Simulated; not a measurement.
# CoSi2: energy landscapes, part 4 of 4

This session takes CoSi2 and sets out to break the symmetry and see whether a relaxation comes back.

DFT PBE, scalar-relativistic, plane waves, PAW.

## 13. Relaxing from there

The input, input.yaml:

```yaml
crystal:
  lattice:
    - [0.0, -2.6799390597, -2.6799390597]
    - [-2.6799390597, 0.0, -2.6799390597]
    - [2.6799390597, 2.6799390597, -5.3598781194]
  atoms:
    - { symbol: Co, position: [-0.0023945614, 0.0024206734, -0.0006274362] }
    - { symbol: Co, position: [0.4976054386, 0.5024206734, 0.4993725638] }
    - { symbol: Si, position: [0.1226054386, 0.1274206734, 0.6243725638] }
    - { symbol: Si, position: [0.6226054386, 0.6274206734, 0.1243725638] }
    - { symbol: Si, position: [0.3726054386, 0.3774206734, 0.8743725638] }
    - { symbol: Si, position: [0.886972807, 0.8628966329, 0.3781371811] }
basis:
  ecutwfc: 420
kpoints:
  mp_grid: { grid: [12, 12, 10] }
hamiltonian:
  xc: pbe
scf:
  occupations: { method: gaussian, width: 0.15 }
output:
  forces: true
  stress: true
  eigenvalues: true
  write_density: true
  write_potential: true
  elf: true
  volumetric_format: npy
relax:
  adjacent_minimum: "off"
  f_tol: 0.01
  max_steps: 80
  cell: { stress_tol: 0.1 }
```

On the command line:

```
> dft run input.yaml --threads 2 --pin off --max-ram 5120MiB --backend cpu --events-out ev --progress --plain --runs-dir out
```

Standard output:

```text
Warning: RAYON_NUM_THREADS=2 ignored (pool sized by the plan → 2); use --threads N
Engine: dft, x86_64-unknown-linux-gnu
Pseudopotentials: kind: paw
Pseudopotential: Co, paw, valence charge 17, recommended cutoff 420 eV (normal), Co.paw
Pseudopotential: Si, paw, valence charge 4, recommended cutoff 420 eV (normal), Si.paw
Functional definition: PBE
  parameter kappa = 0.804
  parameter beta = 0.06672455060314922
  exchange = pbe_x(kappa = kappa, mu = beta*pi^2/3)
  correlation = pbe_c(beta = beta)
Crystal: 6 atoms, lattice volume = 76.990 Å³
Basis set: ecut = 420 eV, 1503 PW (Γ), exchange–correlation on 54×54×90 points (8 copies of the dense FFT grid, shifted against one another)
Bands: 31, of which v1, the nominal top of the filled ones, is band 25 counted from 1 (24 counted from 0)
Symmetry: 1 space group operations
Space group: P1 (ITA 1), of the structure as read, at distance tolerance 4.3e-5 Å
k-points: 724 of 1440 (time reversal used)
Non-local potential: Co, projectors of the file, l = 0: 3, l = 1: 2, l = 2: 3, l = 3: 1
Non-local potential: Si, projectors of the file, l = 0: 2, l = 1: 2, l = 2: 2
PAW form: soft (Blöchl's): semilocal exchange-correlation on the pseudo side does not see the compensation charge
PAW one-centre angular grid: Co, 590 points (default); XC on 64 Gauss nodes
PAW one-centre angular grid: Si, 110 points (default); XC on 64 Gauss nodes
Initial density: superposition of atomic densities (neutral atoms: chi_scale 0, normalization atom), corrected by the library's trained network
Initial wavefunctions: pseudopotential atomic-orbital guess
Functional: x = pbe(κ = 0.804, μ = 0.2195149727645171), c = pbe(β = 0.06672455060314922)
SCF iter   1: F=—  HF=-12798.347299 eV  |F-HF|=—  |Δ(HF+E_count)|=         —  Δρ=6.10e-3  dr2=2.91e-2  ethr=1.77e-3  ⟨swp⟩=6.2  Hψ=99458  notcnv=0
preconditioner: auto → Kerker (q_TF=auto, 2.539 Å⁻¹)  [metal: Δε(μ)=0.003 eV  Ē_g=7.027 eV  σ=0.150 eV  W_gap=0.01  n_scr=22 (ndim 8)  ℏωp=24.7 eV  f_vac=0.003  D(μ)=2.02/eV (n_scr^D=16)]
SCF iter   2: F=—  HF=-12798.345865 eV  |F-HF|=—  |Δ(HF+E_count)|=   1.43e-3  Δρ=3.22e-3  dr2=1.02e-2  ethr=5.82e-5  ⟨swp⟩=1.2  Hψ=28399  notcnv=0
SCF iter   3: F=—  HF=-12798.345536 eV  |F-HF|=—  |Δ(HF+E_count)|=   3.29e-4  Δρ=1.45e-3  dr2=9.83e-4  ethr=2.03e-5  ⟨swp⟩=2.3  Hψ=30101  notcnv=0
SCF iter   4: F=—  HF=-12798.345661 eV  |F-HF|=—  |Δ(HF+E_count)|=   1.25e-4  Δρ=1.09e-3  dr2=6.95e-4  ethr=1.97e-6  ⟨swp⟩=2.0  Hψ=29393  notcnv=0
SCF iter   5: F=—  HF=-12798.345642 eV  |F-HF|=—  |Δ(HF+E_count)|=   1.93e-5  Δρ=3.91e-4  dr2=1.06e-4  ethr=1.39e-6  ⟨swp⟩=1.2  Hψ=22717  notcnv=0
SCF iter   6: F=—  HF=-12798.345653 eV  |F-HF|=—  |Δ(HF+E_count)|=   1.09e-5  Δρ=2.51e-4  dr2=3.69e-5  ethr=2.12e-7  ⟨swp⟩=1.0  Hψ=21512  notcnv=0
SCF iter   7: F=—  HF=-12798.345631 eV  |F-HF|=—  |Δ(HF+E_count)|=   2.13e-5  Δρ=1.46e-5  dr2=1.88e-7  ethr=7.37e-8  ⟨swp⟩=2.5  Hψ=33216  notcnv=0
SCF iter   8: F=—  HF=-12798.345631 eV  |F-HF|=—  |Δ(HF+E_count)|=   7.32e-8  Δρ=1.81e-5  dr2=1.74e-7  ethr=2.00e-10  ⟨swp⟩=12.8  Hψ=162963  notcnv=0
SCF iter   9: F=-12798.345631 eV  HF=-12798.345631 eV  |F-HF|=5.60e-10  |Δ(HF+E_count)|=   1.46e-8  Δρ=1.12e-6  dr2=1.01e-9  ethr=2.00e-10  ⟨swp⟩=6.7  Hψ=137825  notcnv=0
SCF 1 converged in 9 iterations: F = -12798.345631 eV  dr2 = 1.01e-9
relax step   1: F+E_penalty+E_count = -12798.34563132 eV  Δ(F+E_penalty+E_count) = +0.000e0 eV  max|allowed force component| = 4.640e-1 eV/Å  Δτ_max = 0.0000 Å  P = +0.111 GPa  Ω = 76.990 Å³  (9 SCF iters, dr2 threshold 1.00e-7 eV, accepted)
Crystal: 6 atoms, lattice volume = 76.986 Å³
Initial density: handed on by an earlier stage of this run
Initial wavefunctions: those handed on with the density
iter 1 solved again at ethr=2.16e-6 eV; its pass at ethr=3.10e-3 eV (dr2=1.08e-3 eV) is discarded
SCF iter   1: F=—  HF=-12798.356046 eV  |F-HF|=—  |Δ(HF+E_count)|=         —  Δρ=1.08e-3  dr2=1.16e-3  ethr=2.16e-6  ⟨swp⟩=2.5  Hψ=105331  notcnv=0
preconditioner: auto → Kerker (q_TF=auto, 2.539 Å⁻¹)  [metal: Δε(μ)=0.005 eV  Ē_g=7.037 eV  σ=0.150 eV  W_gap=0.02  n_scr=22 (ndim 8)  ℏωp=24.7 eV  f_vac=0.000  D(μ)=2.00/eV (n_scr^D=16)]
SCF iter   2: F=—  HF=-12798.355880 eV  |F-HF|=—  |Δ(HF+E_count)|=   1.66e-4  Δρ=6.08e-4  dr2=4.16e-4  ethr=2.16e-6  ⟨swp⟩=1.0  Hψ=22444  notcnv=0
SCF iter   3: F=—  HF=-12798.355761 eV  |F-HF|=—  |Δ(HF+E_count)|=   1.19e-4  Δρ=1.17e-4  dr2=1.46e-5  ethr=8.32e-7  ⟨swp⟩=2.2  Hψ=33532  notcnv=0
SCF iter   4: F=—  HF=-12798.355760 eV  |F-HF|=—  |Δ(HF+E_count)|=   1.16e-6  Δρ=3.71e-5  dr2=8.25e-7  ethr=2.93e-8  ⟨swp⟩=2.2  Hψ=34339  notcnv=0
iter 5 did not close the SCF: its close was put off for the readings that it lacked (scf_convergence_deferred on its scf_iter line)
SCF iter   5: F=-12798.355760 eV  HF=-12798.355760 eV  |F-HF|=2.72e-8  |Δ(HF+E_count)|=   1.71e-8  Δρ=9.18e-6  dr2=5.91e-8  ethr=1.65e-9  ⟨swp⟩=2.6  Hψ=39895  notcnv=0
SCF iter   6: F=-12798.355760 eV  HF=-12798.355760 eV  |F-HF|=1.12e-8  |Δ(HF+E_count)|=  6.51e-10  Δρ=4.78e-6  dr2=2.17e-8  ethr=1.18e-10  ⟨swp⟩=6.7  Hψ=142745  notcnv=0
SCF 2 converged in 6 iterations: F = -12798.355760 eV  dr2 = 2.17e-8
relax step   2: F+E_penalty+E_count = -12798.35576020 eV  Δ(F+E_penalty+E_count) = -1.013e-2 eV  max|allowed force component| = 2.845e-1 eV/Å  Δτ_max = 0.0177 Å  P = +0.054 GPa  Ω = 76.986 Å³  energy of the carried Pulay correction = +1.742e-6 eV  (6 SCF iters, dr2 threshold 6.00e-7 eV, accepted)
Crystal: 6 atoms, lattice volume = 76.989 Å³
iter 1 solved again at ethr=6.55e-6 eV; its pass at ethr=3.10e-3 eV (dr2=3.28e-3 eV) is discarded
SCF iter   1: F=—  HF=-12798.363511 eV  |F-HF|=—  |Δ(HF+E_count)|=         —  Δρ=1.92e-3  dr2=3.47e-3  ethr=6.55e-6  ⟨swp⟩=2.3  Hψ=105577  notcnv=0
preconditioner: auto → Kerker (q_TF=auto, 2.539 Å⁻¹)  [metal: Δε(μ)=0.007 eV  Ē_g=7.039 eV  σ=0.150 eV  W_gap=0.03  n_scr=22 (ndim 8)  ℏωp=24.7 eV  f_vac=0.000  D(μ)=2.00/eV (n_scr^D=16)]
SCF iter   2: F=—  HF=-12798.362864 eV  |F-HF|=—  |Δ(HF+E_count)|=   6.47e-4  Δρ=1.11e-3  dr2=1.29e-3  ethr=6.55e-6  ⟨swp⟩=1.0  Hψ=22444  notcnv=0
SCF iter   3: F=—  HF=-12798.362465 eV  |F-HF|=—  |Δ(HF+E_count)|=   3.99e-4  Δρ=1.47e-4  dr2=2.15e-5  ethr=2.57e-6  ⟨swp⟩=2.0  Hψ=34179  notcnv=0
SCF iter   4: F=—  HF=-12798.362466 eV  |F-HF|=—  |Δ(HF+E_count)|=   1.41e-6  Δρ=6.35e-5  dr2=2.07e-6  ethr=4.30e-8  ⟨swp⟩=2.2  Hψ=34279  notcnv=0
iter 5 did not close the SCF: its close was put off for the readings that it lacked (scf_convergence_deferred on its scf_iter line)
SCF iter   5: F=-12798.362466 eV  HF=-12798.362466 eV  |F-HF|=1.28e-7  |Δ(HF+E_count)|=   5.81e-8  Δρ=1.94e-5  dr2=2.30e-7  ethr=4.13e-9  ⟨swp⟩=2.6  Hψ=39832  notcnv=0
SCF iter   6: F=-12798.362466 eV  HF=-12798.362466 eV  |F-HF|=6.04e-9  |Δ(HF+E_count)|=  5.17e-10  Δρ=5.66e-6  dr2=2.83e-8  ethr=4.61e-10  ⟨swp⟩=6.7  Hψ=152889  notcnv=0
SCF 3 converged in 6 iterations: F = -12798.362466 eV  dr2 = 2.83e-8
relax step   3: F+E_penalty+E_count = -12798.36246636 eV  Δ(F+E_penalty+E_count) = -6.706e-3 eV  max|allowed force component| = 3.047e-3 eV/Å  Δτ_max = 0.0327 Å  P = +0.003 GPa  Ω = 76.989 Å³  energy of the carried Pulay correction = +6.360e-7 eV  (6 SCF iters, dr2 threshold 6.00e-7 eV, accepted)
Initial wavefunctions: pseudopotential atomic-orbital guess (no wavefunctions were taken with the density)
iter 1 solved again at ethr=1.53e-6 eV; its pass at ethr=3.10e-3 eV (dr2=7.65e-4 eV) is discarded
SCF iter   1: F=—  HF=-12798.362470 eV  |F-HF|=—  |Δ(HF+E_count)|=         —  Δρ=5.66e-6  dr2=2.44e-8  ethr=1.53e-6  ⟨swp⟩=3.0  Hψ=150333  notcnv=0
eigensolver tolerance schedule: the retry pair's looser diagonalisation over-reported the residual by 31333.79 of it (diagonalisation noise at an unbounded share of the residual, at the tolerance the schedule requests for it); recorded, not acted on — ethr = c·dr2/N_el stays at c = 1.0e-1
preconditioner: auto → Kerker (q_TF=auto, 2.539 Å⁻¹)  [metal: Δε(μ)=0.004 eV  Ē_g=7.039 eV  σ=0.150 eV  W_gap=0.02  n_scr=22 (ndim 8)  ℏωp=24.7 eV  f_vac=0.000  D(μ)=2.00/eV (n_scr^D=16)]
SCF iter   2: F=—  HF=-12798.362471 eV  |F-HF|=—  |Δ(HF+E_count)|=   1.37e-6  Δρ=4.49e-6  dr2=1.89e-8  ethr=4.88e-11  ⟨swp⟩=3.1  Hψ=52280  notcnv=0
SCF iter   3: F=—  HF=-12798.362471 eV  |F-HF|=—  |Δ(HF+E_count)|=   1.99e-9  Δρ=1.75e-6  dr2=3.76e-9  ethr=3.78e-11  ⟨swp⟩=1.0  Hψ=22441  notcnv=0
SCF iter   4: F=—  HF=-12798.362471 eV  |F-HF|=—  |Δ(HF+E_count)|=  8.11e-10  Δρ=7.62e-7  dr2=3.36e-10  ethr=7.52e-12  ⟨swp⟩=2.3  Hψ=34708  notcnv=0
iter 5 did not close the SCF: its close was put off for the readings that it lacked (scf_convergence_deferred on its scf_iter line)
SCF iter   5: F=-12798.362471 eV  HF=-12798.362471 eV  |F-HF|=9.28e-11  |Δ(HF+E_count)|=  5.46e-11  Δρ=4.60e-7  dr2=1.21e-10  ethr=1.00e-12  ⟨swp⟩=2.7  Hψ=36412  notcnv=0
SCF iter   6: F=-12798.362471 eV  HF=-12798.362471 eV  |F-HF|=3.64e-12  |Δ(HF+E_count)|=    0.00e0  Δρ=1.10e-7  dr2=7.15e-12  ethr=1.00e-12  ⟨swp⟩=5.2  Hψ=105295  notcnv=0
SCF 4 converged in 6 iterations: F = -12798.362471 eV  dr2 = 7.15e-12
relax step   4: F+E_penalty+E_count = -12798.36247105 eV  Δ(F+E_penalty+E_count) = -4.687e-6 eV  max|allowed force component| = 3.069e-3 eV/Å  Δτ_max = 0.0000 Å  P = +0.003 GPa  Ω = 76.989 Å³  stress off target by 5.85e-2 GPa  SCF on the basis re-selected at this cell (its energy is not comparable with the rows above)  (6 SCF iters)
basis re-selected at this cell: Δ(F+E_penalty+E_count) = -4.687e-6 eV, ΔP = -0.000 GPa vs the last step (what re-selecting the basis moved, of the pressure what is left beyond the Pulay correction that the steps carried, after the strain that the cell walked since its last selection, with what the two solves' SCF thresholds leave and, on support functions, any second-order correction that the steps lacked; it is no measure of the basis error at this ecutwfc). This SCF's stress stands 5.85e-2 GPa from its target on what of the cell is left free (relax.cell.stress_tol is 1.00e-1 GPa) and its largest allowed force component is 3.07e-3 eV/Å (relax.f_tol is 1.00e-2 eV/Å): within both
SCF converged after 6 iterations
Free energy (F): -12798.362471 eV
Harris-Foulkes:  -12798.362471 eV  (|F-HF|=3.64e-12)
Internal energy: -12798.339997 eV  (E = F + TS)
E sigma→0 (E₀):  -12798.351234 eV
Entropy (-TS):   -0.022474 eV (-3.746 meV/atom)
Fermi energy:    12.831899 eV
--- Per-component energies (eV) ---
  E_band       = -569.809029
  E_kinetic    = 1094.707018
  E_local      = -8197.051927  (includes V_loc(G=0)·N_el)
  E_nonlocal   = 1002.377918
  E_hartree    = 3566.155391
  E_xc         = -548.074817
  E_vxc        = -610.345902  (∫ρ·V_xc dr)
  E_paw        = -5082.805910  (= ΣΔE_a)
  E_vpaw       = -991.807279  (= ΣTr[D̂ρ^β])
  E_aug_tail   = 0.000316  (compensation charges beyond the density's cutoff)
  E_ewald      = -4633.647986
  E_smearing   = -0.022474  (= −TS)
  E_closure    = -0.000000  (closes the sum)
  Σ components = -12798.362471   (vs F -12798.362471, Δ=0.00e0)
--- Forces (eV/Å), atoms counted from 1 ---
  atom   1  Co    -0.00052941     0.00074550    -0.00045166
  atom   2  Co     0.00025082    -0.00191966    -0.00136147
  atom   3  Si    -0.00252801     0.00136195     0.00100291
  atom   4  Si    -0.00092534     0.00167564    -0.00054403
  atom   5  Si     0.00066356    -0.00059980     0.00052402
  atom   6  Si     0.00306889    -0.00126392     0.00083003
  max |Σ_I F_I| component: 5.01e-7 eV/Å
--- Stress (GPa, compression-positive) ---
        0.007722      -0.008178      -0.032713
       -0.008178      -0.001656       0.039241
       -0.032713       0.039241       0.003687
  P = ⅓ Tr σ = 0.0033 GPa (0.033 kbar)
--- Band table (eV; the first three rows and the last of 724) ---
  k-point 0: bands = ["-81.9019", "-81.9017", "-45.2187", "-45.2173", "-45.2170", "-45.2169", "-45.2165", "-45.2162", "-0.2735", "3.0330", "3.6135", "8.7691", "8.7731", "8.7788", "9.2633", "9.2644", "10.6793", "10.9505", "10.9509", "11.2342", "11.2361", "12.3573", "12.3690", "13.5844", "15.5163", "16.2561", "16.2626", "16.2683", "16.2694", "16.2701", "16.2756"]
  k-point 1: bands = ["-81.9019", "-81.9017", "-45.2187", "-45.2173", "-45.2170", "-45.2169", "-45.2165", "-45.2162", "-0.2355", "2.6214", "4.0649", "8.6812", "8.7829", "8.7869", "9.2566", "9.2575", "10.7295", "10.9384", "10.9389", "11.1666", "11.1688", "12.4776", "12.4888", "13.6342", "15.3814", "15.5179", "15.8097", "15.8192", "16.2795", "16.2854", "16.7316"]
  k-point 2: bands = ["-81.9019", "-81.9017", "-45.2185", "-45.2173", "-45.2170", "-45.2169", "-45.2166", "-45.2163", "-0.1216", "2.0591", "4.7436", "8.4043", "8.8229", "8.8266", "9.2344", "9.2348", "10.8817", "10.9059", "10.9063", "11.0298", "11.0322", "12.7721", "12.7827", "13.6629", "14.6630", "15.3695", "15.3792", "15.5102", "16.3317", "16.3377", "17.1534"]
  k-point 723: bands = ["-81.9019", "-81.9017", "-45.2188", "-45.2186", "-45.2177", "-45.2174", "-45.2172", "-45.2170", "3.0015", "3.0016", "5.0677", "5.0678", "7.7989", "7.7993", "9.1952", "9.1956", "9.2314", "9.2316", "10.9492", "10.9497", "11.0811", "11.0815", "11.8115", "11.8116", "12.0607", "12.0611", "14.8400", "14.8401", "17.9595", "17.9598", "18.1652"]
--- Relaxed structure (3 steps of the walk, 3 accepted, 1 SCFs on fresh bases) ---
  F+E_penalty+E_count = -12798.36247105 eV   max|allowed force component| = 3.069e-3 eV/Å   (the final SCF, on the basis selected at the relaxed cell)
  cell:  # Å, volume = 76.9886 Å³
    - [-0.0005860575866372536, -2.680362808634, -2.680064890691543]
    - [-2.6814420049387127, 0.0007702602066510954, -2.6814212084848315]
    - [2.6756094091497937, 2.6785991662249464, -5.3577800813873955]
  atoms:
    - { symbol: Co, position: [0.00010946840462821455, -0.00010164878478879668, -2.8736063048582713e-6] }
    - { symbol: Co, position: [0.49986336473488246, 0.5000937079376571, 0.5000009331978699] }
    - { symbol: Si, position: [0.12522728957565138, 0.1249322340378679, 0.6246889472889012] }
    - { symbol: Si, position: [0.6253594348524134, 0.6248310653966584, 0.1246625270670752] }
    - { symbol: Si, position: [0.3748173472821757, 0.3750211468121842, 0.8753302832130176] }
    - { symbol: Si, position: [0.8746230951502494, 0.8752234945004209, 0.37532018293944125] }
```

Run time: 5.5 min. Hardware: 2 threads of Intel Xeon Platinum 8259CL at 2.50GHz (Skylake/Cascade Lake), shared host; peak memory 1.6 GiB.

Step by step:

```
step  E - E(step 1) (eV/cell)  largest force component (eV/Å)  pressure (GPa)  volume (Å³)
   1                   0.0000                          0.4640            0.11        76.99
   2                  -0.0101                          0.2845            0.05        76.99
   3                  -0.0168                          0.0030            0.00        76.99
   4                  -0.0168                          0.0031            0.00        76.99
```

Step 1 is the start. Step 4 repeats the geometry before it on a plane-wave basis chosen anew for that cell, so its energy need not be comparable with the rows above.

|  | before | after | change |
| --- | --- | --- | --- |
| a (Å) | 3.790 | 3.790 | 0.0 % |
| b (Å) | 3.790 | 3.792 | +0.1 % |
| c (Å) | 6.564 | 6.560 | -0.1 % |
| α (°) | 73.22 | 73.19 | 0.0 % |
| volume (Å³/atom) | 12.83 | 12.83 | 0.0 % |
| shortest distance (Å) | 2.265 | 2.320 | +2.5 % |
| space group (0.01 Å) | P1 | Fm-3m | changed |

Density in a lattice plane of the grid's cell (edges 3.79 and 6.56 Å, at 0.125 of the third edge), which holds Si.

Ten even steps from ' ' (0.05 e/Å³) to '@' (12.82 e/Å³):
```
**::                    ::++
....                      ..
                            
                            
                            
                            
                            
                            
                            
                            
                            
                            
                            
                            
                            
                            
                            
                            
::                    ..::--
##::                  ..++@@
```
Columns run along the first of these edges and rows up along the second, over one cell in 14 and 20 even steps from the bottom left corner. Atoms in the plane (fractional): Si at (0.13, 0.62).

ELF in the same plane.

Ten even steps from '0' (0.03) to '9' (0.73):
```
84248999984247
32248977897323
22357865688642
88777765567777
99998765556789
54567764445687
33436875334686
53435885434688
85236986444579
87557887666678
76555677899987
54322346899997
52100124688987
42000002468886
52100001368997
53200001246777
33321112334333
22334334432222
42246666632356
84247888852379
```
Columns run along the first of these edges and rows up along the second, over one cell in 14 and 20 even steps from the bottom left corner. Atoms in the plane (fractional): Si at (0.13, 0.62).

Both are smooth fields of the valence electrons: close to the nuclei they are not physical.

Maxima of ELF outside the ion cores: 0.76 on the Si–Co line, 0.9 Å from Si; 0.69 on the Si–Si line, 1.0 Å from Si.

## 14. Changed: occupations.method cold, occupations.width 0.01, eigensolver.kind davidson, accuracy medium

The input, input.yaml:

```yaml
crystal:
  lattice:
    - [-0.0005860576, -2.6803628086, -2.6800648907]
    - [-2.6814420049, 0.0007702602, -2.6814212085]
    - [2.6756094091, 2.6785991662, -5.3577800814]
  atoms:
    - { symbol: Co, position: [0.0001094684, -0.0001016488, -2.8736e-06] }
    - { symbol: Co, position: [0.4998633647, 0.5000937079, 0.5000009332] }
    - { symbol: Si, position: [0.1252272896, 0.124932234, 0.6246889473] }
    - { symbol: Si, position: [0.6253594349, 0.6248310654, 0.1246625271] }
    - { symbol: Si, position: [0.3748173473, 0.3750211468, 0.8753302832] }
    - { symbol: Si, position: [0.8746230952, 0.8752234945, 0.3753201829] }
basis:
  ecutwfc: 420
kpoints:
  mp_grid: { grid: [12, 12, 10] }
hamiltonian:
  xc: pbe
scf:
  occupations: { method: cold, width: 0.01 }
  eigensolver: { kind: davidson }
output:
  forces: true
  eigenvalues: true
  stress: true
accuracy: medium
```

On the command line:

```
> dft run input.yaml --threads 2 --pin off --max-ram 5120MiB --backend cpu --events-out ev --progress --plain --runs-dir out
```

Standard output, shortened:

```text
Warning: RAYON_NUM_THREADS=2 ignored (pool sized by the plan → 2); use --threads N
[...]
[... 4 set-up lines as earlier in the session ...]
[...]
Crystal: 6 atoms, lattice volume = 76.989 Å³
[...]
  atom   3  Si    -0.01200049    -0.00800957     0.00352242
  atom   4  Si    -0.01043019    -0.00774097     0.00199369
  atom   5  Si     0.01017284     0.00881930    -0.00200355
  atom   6  Si     0.01253689     0.00810514    -0.00169867
[...]
--- Stress (GPa, compression-positive) ---
       -0.031339      -0.011307       0.041869
       -0.011307      -0.025377       0.116330
        0.041869       0.116330      -0.028772
  P = ⅓ Tr σ = -0.0285 GPa (-0.285 kbar)
--- Band table (eV; the first three rows and the last of 724) ---
[...]
```

Wall time 1.9 min (2 threads of Intel Xeon Platinum 8259CL at 2.50GHz (Skylake/Cascade Lake), shared host); peak memory 1 GiB.

```
    run     ending       energy change  pressure (GPa)  gap (eV)  force (eV/Å)  cycles     time
step 13  converged                   0             0.0      0.00          0.00       -  5.5 min
variant  converged  0.0 meV/atom (σ→0)             0.0      0.00          0.02       9  1.9 min
```

Changing the smearing and solver hardly moves the energy: 0.0 meV/atom.

## 15. What came out

The summary covers parts 1 to 4. Changes of volume or cell count from the first structure of part 1.

```
                                                                                                                       quantity                                         value
                                                                cost of the disturbance (symmetry broken, then relaxed, step 3)                                  6.1 meV/atom
                                              end of the relaxation, from the reference (symmetry broken, then relaxed, step 3)                                 +0.0 meV/atom
                                                                      final space group (symmetry broken, then relaxed, step 3)     Fm-3m (tolerance 0.05 Å; reference Fm-3m)
                                                                          volume change (symmetry broken, then relaxed, step 3)                                       -0.00 %
                                                             cost of the disturbance (test of stability by relaxation, step 11)                                  2.8 meV/atom
                                           end of the relaxation, from the reference (test of stability by relaxation, step 11)                                 -0.0 meV/atom
                                                                   final space group (test of stability by relaxation, step 11)     Fm-3m (tolerance 0.05 Å; reference Fm-3m)
                                                                       volume change (test of stability by relaxation, step 11)                                       -0.00 %
                                                                       step 5, run with mp_grid.grid [1, 1, 1] (against step 4)  converged, 10 SCF cycles; not a sound result
                                                                         step 9, run with an altered structure (against step 8)                 result refused, 10 SCF cycles
step 14, run with occupations.method cold, occupations.width 0.01, eigensolver.kind davidson, accuracy medium (against step 13)                                  0.0 meV/atom
```

**Reading.** Symmetry broken, then relaxed, step 3: it comes back to the reference (within 1.5 meV/atom), so the structure resists this disturbance. Test of stability by relaxation, step 11: the relaxation returns to the undisturbed structure, within 1.5 meV/atom: a sign of a true local minimum against this disturbance. The final runs have no spin polarisation, so a magnetic state may lie lower.
